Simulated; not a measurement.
# ZrNi2: convergence with k mesh

Input of the first run (k mesh 2 × 2 × 2); the others differ in this setting and in those tied to it:

input.yaml

```yaml
crystal:
  lattice:
    - [0.0, 3.45775, 3.45775]
    - [3.45775, 0.0, 3.45775]
    - [3.45775, 3.45775, 0.0]
  atoms:
    - { symbol: Zr, position: [0.75, 0.75, 0.75] }
    - { symbol: Zr, position: [0.5, 0.5, 0.5] }
    - { symbol: Ni, position: [0.125, 0.625, 0.125], spin: 1.0 }
    - { symbol: Ni, position: [0.125, 0.125, 0.625], spin: 1.0 }
    - { symbol: Ni, position: [0.625, 0.125, 0.125], spin: 1.0 }
    - { symbol: Ni, position: [0.125, 0.125, 0.125], spin: 1.0 }
hamiltonian:
  xc: lda
  pseudopotentials: { kind: paw, level: accurate }
magnetization:
  spin_polarized: true
kpoints:
  mp_grid: { grid: [2, 2, 2] }
scf:
  occupations: { method: gaussian, width: 0.1 }
output:
  forces: true
  stress: true
  eigenvalues: true
```

Potentials or basis: built-in PAW earlier set.

Command:

```console
$ dft run input.yaml --threads 2 --pin off --max-ram 5632MiB --backend cpu --events-out ev --progress --plain --runs-dir out
```

Hardware: 2 threads of Arm Neoverse V2, with other jobs on the host.

```csv
k mesh,"energy less the tightest run, at zero smearing (meV/atom)",pressure (GPa),SCF cycles,CPU time (s),peak memory (GiB)
2 × 2 × 2,44.71,-9.72,13,11,0.66
3 × 3 × 3,22.36,-9.58,12,15,0.69
4 × 4 × 4,-8.36,-8.92,11,25,0.78
5 × 5 × 5,-5.11,-8.90,11,32,0.81
6 × 6 × 6,-2.01,-8.82,11,50,0.92
8 × 8 × 8,-0.48,-8.87,11,89,1.2
9 × 9 × 9,-0.47,-8.84,11,110,1.3
11 × 11 × 11,0.00,-8.85,11,170,1.7
```

Against the tightest run, the energy stays within 1 meV/atom from 8 × 8 × 8 on; the pressure stays within 0.1 GPa from 4 × 4 × 4 on. Meshes of other sizes hit other points, so gaps and Fermi surfaces needn't settle smoothly. The tightest run that finished is the yardstick and may itself not be fully converged.

Caveat, for the tightest run too: the PAW data sets come from PBE, with cores solved anew for the run's functional, which leaves a small shift of forces and pressure; the starting moments weren't kept.
